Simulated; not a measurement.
**The series with 79 electrons, Au to Np¹⁴⁺**

The task here is to estimate one member of a computed series from the others.

The numbers are computed with a radial shooting solver on a logarithmic mesh, Libxc functionals (scalar-relativistic Kohn-Sham, BLYP, spin-polarised, spherical densities, finite nucleus; open shells are filled with parallel spins first), except any that are marked as measured or tabulated.

### Starting point

```
electrons     : 79
ions          : Au, Hg⁺, Tl²⁺, Pb³⁺, Bi⁴⁺, Po⁵⁺, At⁶⁺, Rn⁷⁺, Fr⁸⁺, Ra⁹⁺, Ac¹⁰⁺, Th¹¹⁺, Pa¹²⁺, U¹³⁺, Np¹⁴⁺
configuration : [Xe] 4f14 5d10 6s1
```

Outer shells as boxes (Hund's rule):

[Xe] 4f14 5d10 6s1
```
[Xe] core
4f [↑↓][↑↓][↑↓][↑↓][↑↓][↑↓][↑↓]
5d [↑↓][↑↓][↑↓][↑↓][↑↓]
6s [↑ ]
```

The first run:

Input:

```text
Z 79
configuration [Xe] 4f14 5d10 6s1
relativity scalar-relativistic
functional b88,lyp
spin polarised
nucleus finite rms 5.4371 fm
c 137.035999084
```

Steps of the session up to this table: Au; Hg⁺; Tl²⁺; Pb³⁺; Bi⁴⁺; Po⁵⁺; At⁶⁺; Rn⁷⁺; Fr⁸⁺; Ra⁹⁺; Ac¹⁰⁺; Th¹¹⁺; Pa¹²⁺; U¹³⁺; Np¹⁴⁺.

One of the session's tables, all rows but one given; the rest of the session is left out.

```
  ion  E (hartree)  ε(5p down) (eV)  ε(5d up) (eV)  ε(5d down) (eV)  ε(6s up) (eV)
   Au  -19008.6340          -59.654         -6.854           -6.616         -6.002
  Hg⁺  -19618.6142          -75.455        -18.813          -18.538        -15.048
 Tl²⁺  -20240.7904          -93.792        -33.117          -32.811        -25.785
 Pb³⁺  -20875.2028          -114.22        -49.382          -49.049        -37.967
 Bi⁴⁺  -21521.9821          -136.50        -67.393          -67.036        -51.458
 Po⁵⁺  -22181.1884          -160.48        -87.012          -86.633        -66.175
 At⁶⁺  -22853.1270          -186.05        -108.15          -107.74        -82.064
 Rn⁷⁺  -23537.3744          -213.14        -130.73          -130.30        -99.082
 Fr⁸⁺  -24234.8277          -241.71        -154.70          -154.26        -117.20
 Ra⁹⁺  -24945.2320          -271.72        -180.03          -179.57        -136.41
Ac¹⁰⁺  -25669.0526          -303.13        -206.69          -206.21        -156.69
Th¹¹⁺            ?                ?              ?                ?              ?
Pa¹²⁺  -27156.4632          -370.09        -263.89          -263.37        -200.41
 U¹³⁺  -27919.9764          -405.61        -294.39          -293.86        -223.84
Np¹⁴⁺  -28698.5423          -442.46        -326.15          -325.60        -248.33
```

Q: Estimate the row for Th¹¹⁺ from the others.

The run gave: E (hartree): -26405.6430; ε(5p down) (eV): -335.93; ε(5d up) (eV): -234.65; ε(5d down) (eV): -234.15; ε(6s up) (eV): -178.02. In the column «E (hartree)» it lies between Pa¹²⁺ (-27156.4632) and Ac¹⁰⁺ (-25669.0526).

The configuration is held, so it need not be the ground state of every ion.

Cost: 15 timed runs behind this needed 0.32 to 0.33 s of wall time each (median 0.32 s), on one thread (processor not recorded).
